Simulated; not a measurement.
# C₄H₁₀Ge: single points with varied inputs

Aim: run C₄H₁₀Ge under a spread of inputs, and see what each costs and gives.

Method: the settings change from run to run; program: unnamed code, Gaussian basis.

## 1. The geometry

The geometry comes from an earlier relaxation with PBE0-D4 in a triple-zeta def2 set; it is a stationary point, not always the lowest conformer.

15 atoms, charge 0, spin multiplicity 1.

Atoms are counted from 1 here; the program's logs count them from 0.

Bond lengths: C1–C2 1.531 Å, C1–H6 1.096 Å, C1–H7 1.094 Å, C1–H8 1.094 Å, C2–Ge3 2.002 Å, C2–H9 1.093 Å, C2–H10 1.094 Å, Ge3–C4 2.005 Å, C4–C5 1.520 Å, C4–H11 1.096 Å, C4–H12 1.103 Å, C5–H13 1.094 Å, C5–H14 1.095 Å, C5–H15 1.092 Å. Angles: C2–C1–H6 112.0°, C2–C1–H7 111.7°, C2–C1–H8 111.8°, H6–C1–H7 106.6°, H6–C1–H8 107.2°, H7–C1–H8 107.2°, C1–C2–Ge3 106.9°, C1–C2–H9 110.1°, C1–C2–H10 110.5°, Ge3–C2–H9 109.4°, Ge3–C2–H10 112.2°, H9–C2–H10 107.8°, C2–Ge3–C4 99.0°, Ge3–C4–C5 120.8°, Ge3–C4–H11 106.5°, Ge3–C4–H12 102.2°, C5–C4–H11 111.2°, C5–C4–H12 110.6° and more.

## 2. r2SCAN50/aug-pcseg-2

This run has high accuracy, the search for lower states set to off.

in.yaml reads:

```yaml
crystal:
  periodic: [false, false, false]
  atoms:
    - {symbol: C, position_ang: [-0.499015, 0.560369, 1.818744]}
    - {symbol: C, position_ang: [0.900497, 0.405882, 1.216972]}
    - {symbol: Ge, position_ang: [1.020057, -1.455654, 0.490392]}
    - {symbol: C, position_ang: [-0.062886, -1.211759, -1.179432]}
    - {symbol: C, position_ang: [-0.160890, 0.147823, -1.852043]}
    - {symbol: H, position_ang: [-0.714667, -0.216437, 2.560898]}
    - {symbol: H, position_ang: [-0.615525, 1.521220, 2.328352]}
    - {symbol: H, position_ang: [-1.278768, 0.502521, 1.053975]}
    - {symbol: H, position_ang: [1.658662, 0.541912, 1.991992]}
    - {symbol: H, position_ang: [1.070463, 1.162257, 0.445669]}
    - {symbol: H, position_ang: [0.276057, -1.978483, -1.884709]}
    - {symbol: H, position_ang: [-1.060432, -1.560293, -0.863475]}
    - {symbol: H, position_ang: [0.820504, 0.510381, -2.170462]}
    - {symbol: H, position_ang: [-0.795488, 0.116159, -2.743409]}
    - {symbol: H, position_ang: [-0.580571, 0.903404, -1.184163]}
basis:
  gaussian: {orbitals: aug-pcseg-2}
hamiltonian: {xc: {name: r2SCAN50}}
accuracy: high
scf: {lower_state_search: off}
output: {forces: true}
```

On the command line:

```bash
$ dft run in.yaml --threads 2 --pin off --events-out ev --progress --plain --max-ram 32768MiB --backend cuda --devices 0, --max-vram 18GiB
```

Output, shortened:

```text
Functional definition: r2SCAN50
  name "r2SCAN50"
  cite "Bursch, Neugebauer, Ehlert & Grimme, J. Chem. Phys. 156, 134105 (2022) doi:10.1063/5.0086040"
  cite "Furness, Kaplan, Ning, Perdew & Sun, J. Phys. Chem. Lett. 11, 8208 (2020) doi:10.1021/acs.jpclett.0c02405"
  cite "Furness, Kaplan, Ning, Perdew & Sun, J. Phys. Chem. Lett. 11, 9248 (2020) doi:10.1021/acs.jpclett.0c03077"
  parent r2scan
[...]
6864 factors; integrals over basis functions are off by at most 4.2e-9 eV
[...]
mean field -60826.11989733 eV, -2235.3186768021 hartree, gradient 2.8e-8 eV, S^2 0.000000; 0 other end points of the search recorded, 0 dependent functions left out
[...]
reference -60826.11989945 eV, -2235.3186768797 hartree; 33, 33 occupied and 440, 440 virtual orbitals, 6864 factors
Total energy: -60826.11989945 eV, -2235.3186768797 hartree
Atom 0 at    -0.499015     0.560369     1.818744 Å, force    -0.119501     0.034004     0.055707 eV/Å
Atom 1 at     0.900497     0.405882     1.216972 Å, force     0.077126     0.026144     0.010605 eV/Å
Atom 2 at     1.020057    -1.455654     0.490392 Å, force    -0.179017     0.347146    -0.149888 eV/Å
Atom 3 at    -0.062886    -1.211759    -1.179432 Å, force    -0.071085    -0.182414    -0.002440 eV/Å
Atom 4 at    -0.160890     0.147823    -1.852043 Å, force    -0.000682     0.131664    -0.046525 eV/Å
Atom 5 at    -0.714667    -0.216437     2.560898 Å, force     0.080672     0.243317    -0.238582 eV/Å
Atom 6 at    -0.615525     1.521220     2.328352 Å, force     0.041937    -0.313543    -0.167511 eV/Å
Atom 7 at    -1.278768     0.502521     1.053975 Å, force     0.259649     0.010427     0.232725 eV/Å
Atom 8 at     1.658662     0.541912     1.991992 Å, force    -0.252358    -0.038076    -0.240096 eV/Å
Atom 9 at     1.070463     1.162257     0.445669 Å, force    -0.061818    -0.249133     0.237760 eV/Å
Atom 10 at     0.276057    -1.978483    -1.884709 Å, force    -0.108170     0.255055     0.211627 eV/Å
Atom 11 at    -1.060432    -1.560293    -0.863475 Å, force     0.295441     0.118928    -0.100821 eV/Å
Atom 12 at     0.820504     0.510381    -2.170462 Å, force    -0.311247    -0.121733     0.107931 eV/Å
Atom 13 at    -0.795488     0.116159    -2.743409 Å, force     0.208206    -0.006920     0.292599 eV/Å
Atom 14 at    -0.580571     0.903404    -1.184163 Å, force     0.140845    -0.254867    -0.203091 eV/Å
Dipole moment:    -0.092334     0.199926    -0.086397 e Å
Checks for a lower state left out: stability, starts, cluster_reference, orbital_swaps, neighbouring_geometries, increment
```

It took 35 s on 1 × H100 (card shared with other runs) with 2 threads of AMD EPYC 7R13, shared host; peak host memory 1.8 GiB.

Largest force 0.418 eV/Å, dipole 1.14 D.

## 3. CAM-B3LYP/def2-TZVPD

Set apart from the defaults: charge -1, multiplicity 2, D3(BJ) with three-body dispersion, high accuracy, the search for lower states set to off.

in.yaml, as its differences from that of step 2:

```diff
@@ -19,4 +19,6 @@
 basis:
-  gaussian: {orbitals: aug-pcseg-2}
-hamiltonian: {xc: {name: r2SCAN50}}
+  gaussian: {orbitals: def2-TZVPD}
+total_charge: -1
+magnetization: {spin_polarized: true, initial_magnetization: 1}
+hamiltonian: {xc: {name: CAM-B3LYP}, dispersion: d3bjatm}
 accuracy: high
```

The command is unchanged.

Output:

```text
Functional definition: CAM-B3LYP
  name "CAM-B3LYP"
  cite "Yanai, Tew & Handy, Chem. Phys. Lett. 393, 51 (2004) doi:10.1016/j.cplett.2004.06.011"
  cite "Iikura, Tsuneda, Yanai & Hirao, J. Chem. Phys. 115, 3540 (2001) doi:10.1063/1.1383587"
  cite "Becke, Phys. Rev. A 38, 3098 (1988) doi:10.1103/PhysRevA.38.3098"
  cite "Lee, Yang & Parr, Phys. Rev. B 37, 785 (1988) doi:10.1103/PhysRevB.37.785"
  cite "Vosko, Wilk & Nusair, Can. J. Phys. 58, 1200 (1980) doi:10.1139/p80-159"
  parameter alpha = 0.19
  parameter beta = 0.46
  parameter omega = 0.33/bohr
  parameter ac = 0.81
  # Exact exchange under (alpha + beta erf(omega r))/r, Becke's under what is left of 1/r.
  exchange = (1 - alpha - beta)*b88_x + beta*b88_x_sr(omega) + alpha*exact_x + beta*exact_x_lr(omega)
  correlation = (1 - ac)*vwn5_c + ac*lyp_c
these checks for a lower state are left out or cut short: stability, starts, cluster_reference, orbital_swaps, neighbouring_geometries, increment
4836 factors; integrals over basis functions are off by at most 5.4e-9 eV
833 factors; integrals over basis functions are off by at most 1.8e-9 eV
mean field evaluation 1: about -60825.3723 eV, gradient 3.6e1 eV
mean field evaluation 2: about -60824.7971 eV, gradient 3.8e1 eV
mean field evaluation 4: about -60831.1432 eV, gradient 1.0e0 eV
mean field evaluation 8: about -60831.2464 eV, gradient 1.0e-1 eV
mean field evaluation 16: about -60831.2467 eV, gradient 1.2e-3 eV
mean field evaluation 32: about -60831.2467 eV, gradient 2.2e-7 eV
mean field -60831.24672069 eV, -2235.5070840855 hartree, gradient 9.9e-8 eV, S^2 0.755486; 0 other end points of the search recorded, 0 dependent functions left out
the calculation of the forces begins
reference -60831.24674326 eV, -2235.5070849149 hartree; 34, 33 occupied and 258, 259 virtual orbitals, 4836 factors
Total energy: -60831.53331321 eV, -2235.5176161664 hartree
Atom 0 at    -0.499015     0.560369     1.818744 Å, force     0.099057     0.405530     0.200792 eV/Å
Atom 1 at     0.900497     0.405882     1.216972 Å, force    -0.495981     0.100269     0.213103 eV/Å
Atom 2 at     1.020057    -1.455654     0.490392 Å, force     1.089693    -0.797552     0.224517 eV/Å
Atom 3 at    -0.062886    -1.211759    -1.179432 Å, force    -0.726616    -0.232268    -0.207458 eV/Å
Atom 4 at    -0.160890     0.147823    -1.852043 Å, force    -0.008981    -0.121650    -0.091484 eV/Å
Atom 5 at    -0.714667    -0.216437     2.560898 Å, force     0.090383    -0.007604    -0.162981 eV/Å
Atom 6 at    -0.615525     1.521220     2.328352 Å, force    -0.177469     0.242154     0.100718 eV/Å
Atom 7 at    -1.278768     0.502521     1.053975 Å, force     0.051795    -0.052093     0.015118 eV/Å
Atom 8 at     1.658662     0.541912     1.991992 Å, force    -0.000214     0.004858    -0.014099 eV/Å
Atom 9 at     1.070463     1.162257     0.445669 Å, force     0.009409     0.044826     0.058940 eV/Å
Atom 10 at     0.276057    -1.978483    -1.884709 Å, force     0.057262     0.129939    -0.038922 eV/Å
Atom 11 at    -1.060432    -1.560293    -0.863475 Å, force     0.001731     0.223837    -0.249109 eV/Å
Atom 12 at     0.820504     0.510381    -2.170462 Å, force     0.047077    -0.007556     0.050972 eV/Å
Atom 13 at    -0.795488     0.116159    -2.743409 Å, force    -0.067983     0.085490    -0.106386 eV/Å
Atom 14 at    -0.580571     0.903404    -1.184163 Å, force     0.030838    -0.018181     0.006280 eV/Å
Dipole moment:    -0.417513     0.553817    -0.222762 e Å
Checks for a lower state left out: stability, starts, cluster_reference, orbital_swaps, neighbouring_geometries, increment
```

Wall time 25 s (1 × H100 (card shared with other runs) with 2 threads of AMD EPYC 7R13, shared host); peak host memory 1.3 GiB.

Largest force 1.369 eV/Å, ⟨S²⟩ 0.755.

## 4. wB97X-V/STO-3G

in.yaml, as its differences from that of step 3:

```diff
@@ -19,8 +19,4 @@
 basis:
-  gaussian: {orbitals: def2-TZVPD}
-total_charge: -1
-magnetization: {spin_polarized: true, initial_magnetization: 1}
-hamiltonian: {xc: {name: CAM-B3LYP}, dispersion: d3bjatm}
-accuracy: high
-scf: {lower_state_search: off}
+  gaussian: {orbitals: STO-3G}
+hamiltonian: {xc: {name: wB97X-V}}
 output: {forces: true}
```

On the command line:

```bash
$ dft run in.yaml --threads 2 --pin off --events-out ev --progress --plain --max-ram 32768MiB --backend cpu
```

Output, shortened:

```text
Functional definition: wB97X-V
  name "wB97X-V"
  cite "Mardirossian & Head-Gordon, Phys. Chem. Chem. Phys. 16, 9904 (2014) doi:10.1039/C3CP54374A"
  cite "Becke, J. Chem. Phys. 107, 8554 (1997) doi:10.1063/1.475007"
  cite "Vydrov & Van Voorhis, J. Chem. Phys. 133, 244103 (2010) doi:10.1063/1.3521275"
[...]
      + integral(e_c_pw_opposite_spin*poly(b97_u_opposite, cos0, cos1)) + vv10(b, c)
601 factors; integrals over basis functions are off by at most 4.6e-5 eV
225 factors; integrals over basis functions are off by at most 1.7e-6 eV
[...]
mean field -60120.53925543 eV, -2209.3890664717 hartree, gradient 3.0e-5 eV, S^2 0.000000; 4 other end points of the search recorded, 0 dependent functions left out
[...]
reference -60120.53925407 eV, -2209.3890664219 hartree; 33, 33 occupied and 15, 15 virtual orbitals, 601 factors
Total energy: -60120.53925407 eV, -2209.3890664219 hartree
[...]
Atom 5 at    -0.714667    -0.216437     2.560898 Å, force     0.026134    -0.169812     0.129066 eV/Å
Atom 6 at    -0.615525     1.521220     2.328352 Å, force    -0.025707     0.255710     0.100506 eV/Å
Atom 7 at    -1.278768     0.502521     1.053975 Å, force    -0.138899    -0.008680    -0.210205 eV/Å
Atom 8 at     1.658662     0.541912     1.991992 Å, force     0.051225     0.137512     0.195157 eV/Å
Atom 9 at     1.070463     1.162257     0.445669 Å, force    -0.037886     0.218571    -0.046113 eV/Å
Atom 10 at     0.276057    -1.978483    -1.884709 Å, force     0.049097     0.065708    -0.275828 eV/Å
Atom 11 at    -1.060432    -1.560293    -0.863475 Å, force    -0.174202     0.149157    -0.133071 eV/Å
Atom 12 at     0.820504     0.510381    -2.170462 Å, force     0.250574     0.046900    -0.071949 eV/Å
Atom 13 at    -0.795488     0.116159    -2.743409 Å, force    -0.153683    -0.057056    -0.195328 eV/Å
Atom 14 at    -0.580571     0.903404    -1.184163 Å, force    -0.127152     0.145321     0.188407 eV/Å
Dipole moment:    -0.032477     0.054618    -0.029141 e Å
```

It took 7.5 s on 2 threads of AMD EPYC 7R13, shared host.

Largest force 2.825 eV/Å, dipole 0.34 D.

## 5. wB97/6-31G*

This run has charge +1, multiplicity 2.

in.yaml, as its differences from that of step 4:

```diff
@@ -19,4 +19,5 @@
 basis:
-  gaussian: {orbitals: STO-3G}
-hamiltonian: {xc: {name: wB97X-V}}
-output: {forces: true}
+  gaussian: {orbitals: "6-31G*"}
+total_charge: 1
+magnetization: {spin_polarized: true, initial_magnetization: 1}
+hamiltonian: {xc: {name: wB97}}
```

Launched as before.

Output, shortened:

```text
Functional definition: wB97
  name "wB97"
  cite "Chai & Head-Gordon, J. Chem. Phys. 128, 084106 (2008) doi:10.1063/1.2834918"
  cite "Becke, J. Chem. Phys. 107, 8554 (1997) doi:10.1063/1.475007"
[...]
  # The coefficients of nought are those of the uniform gas.
[...]
      + integral(e_c_pw_opposite_spin*poly(b97_u_opposite, 1, cos1, cos2, cos3, cos4))
1471 factors; their error is unknown
457 factors; integrals over basis functions are off by at most 1.2e-5 eV
[...]
mean field -60816.33249722 eV, -2234.9589964820 hartree, gradient 5.7e-5 eV, S^2 0.757852; 2 other end points of the search recorded, 0 dependent functions left out
reference -60816.33248943 eV, -2234.9589961959 hartree; 33, 32 occupied and 82, 83 virtual orbitals, 1471 factors
Total energy: -60816.33248943 eV, -2234.9589961959 hartree
```

Run time: 14 s. Hardware: 2 threads of AMD EPYC 7R13, shared host; peak memory 0.45 GiB.

⟨S²⟩ 0.758.

## 6. HSE06/def2-mTZVP

This run has unrestricted orbitals, D4 dispersion.

in.yaml, as its differences from that of step 5:

```diff
@@ -19,5 +19,5 @@
 basis:
-  gaussian: {orbitals: "6-31G*"}
-total_charge: 1
-magnetization: {spin_polarized: true, initial_magnetization: 1}
-hamiltonian: {xc: {name: wB97}}
+  gaussian: {orbitals: def2-mTZVP}
+magnetization: {spin_polarized: true, initial_magnetization: 0}
+hamiltonian: {xc: {name: HSE06}, dispersion: d4}
+output: {forces: true}
```

The command is unchanged.

Output, shortened:

```text
Functional definition: HSE06
  name "HSE06"
  cite "Heyd, Scuseria & Ernzerhof, J. Chem. Phys. 118, 8207 (2003) doi:10.1063/1.1564060"
  cite "Krukau, Vydrov, Izmaylov & Scuseria, J. Chem. Phys. 125, 224106 (2006) doi:10.1063/1.2404663"
  cite "Heyd & Scuseria, J. Chem. Phys. 120, 7274 (2004) doi:10.1063/1.1668634"
  cite "Ernzerhof & Perdew, J. Chem. Phys. 109, 3313 (1998) doi:10.1063/1.476928"
  cite "Perdew, Burke & Ernzerhof, Phys. Rev. Lett. 77, 3865 (1996) doi:10.1103/PhysRevLett.77.3865"
  parent pbe
[...]
  # The whole range is PBE's own exchange, as in plane waves. The composition of these papers is wPBEh.
[...]
1406 factors; integrals over basis functions are off by at most 9.7e-4 eV
150 factors; integrals over basis functions are off by at most 2.6e-7 eV
[...]
Atom 5 at    -0.714667    -0.216437     2.560898 Å, force    -0.012328     0.009967     0.012159 eV/Å
Atom 6 at    -0.615525     1.521220     2.328352 Å, force    -0.011049     0.002153     0.003844 eV/Å
Atom 7 at    -1.278768     0.502521     1.053975 Å, force    -0.007053     0.007926     0.009380 eV/Å
Atom 8 at     1.658662     0.541912     1.991992 Å, force    -0.003444     0.037361     0.012680 eV/Å
Atom 9 at     1.070463     1.162257     0.445669 Å, force    -0.000290     0.032738     0.022282 eV/Å
Atom 10 at     0.276057    -1.978483    -1.884709 Å, force    -0.024043     0.005296    -0.035447 eV/Å
Atom 11 at    -1.060432    -1.560293    -0.863475 Å, force    -0.036068     0.006529    -0.043331 eV/Å
Atom 12 at     0.820504     0.510381    -2.170462 Å, force     0.001738     0.006627    -0.006767 eV/Å
Atom 13 at    -0.795488     0.116159    -2.743409 Å, force    -0.002933     0.006236    -0.008375 eV/Å
Atom 14 at    -0.580571     0.903404    -1.184163 Å, force    -0.001715     0.002403    -0.010229 eV/Å
Dipole moment:    -0.082730     0.169923    -0.072617 e Å
```

It took 11 s on 2 threads of AMD EPYC 7R13, shared host; peak memory 0.57 GiB.

Largest force 0.131 eV/Å, dipole 0.97 D, ⟨S²⟩ 0.000.

## 7. revPBE0/cc-pVTZ

Set apart from the defaults: coordinates scaled by 1.12, a point charge of 2.00 e beside it.

in.yaml reads:

```yaml
crystal:
  periodic: [false, false, false]
  atoms:
    - {symbol: C, position_ang: [-0.558897, 0.627613, 2.036993]}
    - {symbol: C, position_ang: [1.008557, 0.454588, 1.363008]}
    - {symbol: Ge, position_ang: [1.142464, -1.630332, 0.549239]}
    - {symbol: C, position_ang: [-0.070432, -1.357170, -1.320964]}
    - {symbol: C, position_ang: [-0.180197, 0.165561, -2.074289]}
    - {symbol: H, position_ang: [-0.800427, -0.242410, 2.868206]}
    - {symbol: H, position_ang: [-0.689388, 1.703766, 2.607754]}
    - {symbol: H, position_ang: [-1.432220, 0.562823, 1.180452]}
    - {symbol: H, position_ang: [1.857701, 0.606941, 2.231032]}
    - {symbol: H, position_ang: [1.198919, 1.301728, 0.499149]}
    - {symbol: H, position_ang: [0.309183, -2.215901, -2.110874]}
    - {symbol: H, position_ang: [-1.187683, -1.747528, -0.967092]}
    - {symbol: H, position_ang: [0.918964, 0.571627, -2.430918]}
    - {symbol: H, position_ang: [-0.890946, 0.130098, -3.072618]}
    - {symbol: H, position_ang: [-0.650239, 1.011812, -1.326263]}
basis:
  gaussian: {orbitals: cc-pVTZ, point_charges: [{charge: 2.00, position_ang: [4.985, 0.122, -0.396]}]}
hamiltonian: {xc: {name: revPBE0}}
output: {forces: true}
```

On the command line:

```bash
$ dft run in.yaml --threads 2 --pin off --events-out ev --progress --plain --max-ram 32768MiB --backend cuda --devices 0, --max-vram 18GiB
```

Output, shortened:

```text
Functional definition: revPBE0
  name "revPBE0"
  cite "Zhang & Yang, Phys. Rev. Lett. 80, 890 (1998) doi:10.1103/PhysRevLett.80.890"
  cite "Adamo & Barone, J. Chem. Phys. 110, 6158 (1999) doi:10.1063/1.478522"
  cite "Perdew, Burke & Ernzerhof, Phys. Rev. Lett. 77, 3865 (1996) doi:10.1103/PhysRevLett.77.3865"
[...]
1706 factors; their error is unknown
[...]
mean field -60822.36223097 eV, -2235.1805851103 hartree, gradient 3.8e-5 eV, S^2 0.000000; 0 other end points of the search recorded, 0 dependent functions left out
[...]
reference -60822.36227586 eV, -2235.1805867599 hartree; 33, 33 occupied and 270, 270 virtual orbitals, 1706 factors
Total energy: -60822.36227586 eV, -2235.1805867599 hartree
Atom 0 at    -0.558897     0.627613     2.036993 Å, force    -0.700635     0.229892     0.344596 eV/Å
[...]
Atom 5 at    -0.800427    -0.242410     2.868206 Å, force     0.802750     2.213656    -2.187226 eV/Å
Atom 6 at    -0.689388     1.703766     2.607754 Å, force     0.489591    -2.774331    -1.515409 eV/Å
Atom 7 at    -1.432220     0.562823     1.180452 Å, force     2.437878     0.143006     2.128843 eV/Å
Atom 8 at     1.857701     0.606941     2.231032 Å, force    -2.165713    -0.318614    -1.940882 eV/Å
Atom 9 at     1.198919     1.301728     0.499149 Å, force    -0.628122    -1.944137     2.053885 eV/Å
Atom 10 at     0.309183    -2.215901    -2.110874 Å, force    -0.898866     2.185735     1.963742 eV/Å
Atom 11 at    -1.187683    -1.747528    -0.967092 Å, force     2.727855     1.104388    -1.017425 eV/Å
Atom 12 at     0.918964     0.571627    -2.430918 Å, force    -2.652467    -1.058129     0.846299 eV/Å
Atom 13 at    -0.890946     0.130098    -3.072618 Å, force     1.893309    -0.071961     2.617245 eV/Å
Atom 14 at    -0.650239     1.011812    -1.326263 Å, force     1.225695    -2.285059    -1.895558 eV/Å
Dipole moment:    -1.029321    -0.087669     0.066445 e Å
```

It took 16 s on 1 × H100 (card shared with other runs) with 2 threads of AMD EPYC 7R13, shared host; peak host memory 0.88 GiB.

Largest force 3.240 eV/Å, dipole 4.97 D.

[end of part 1 of 2]
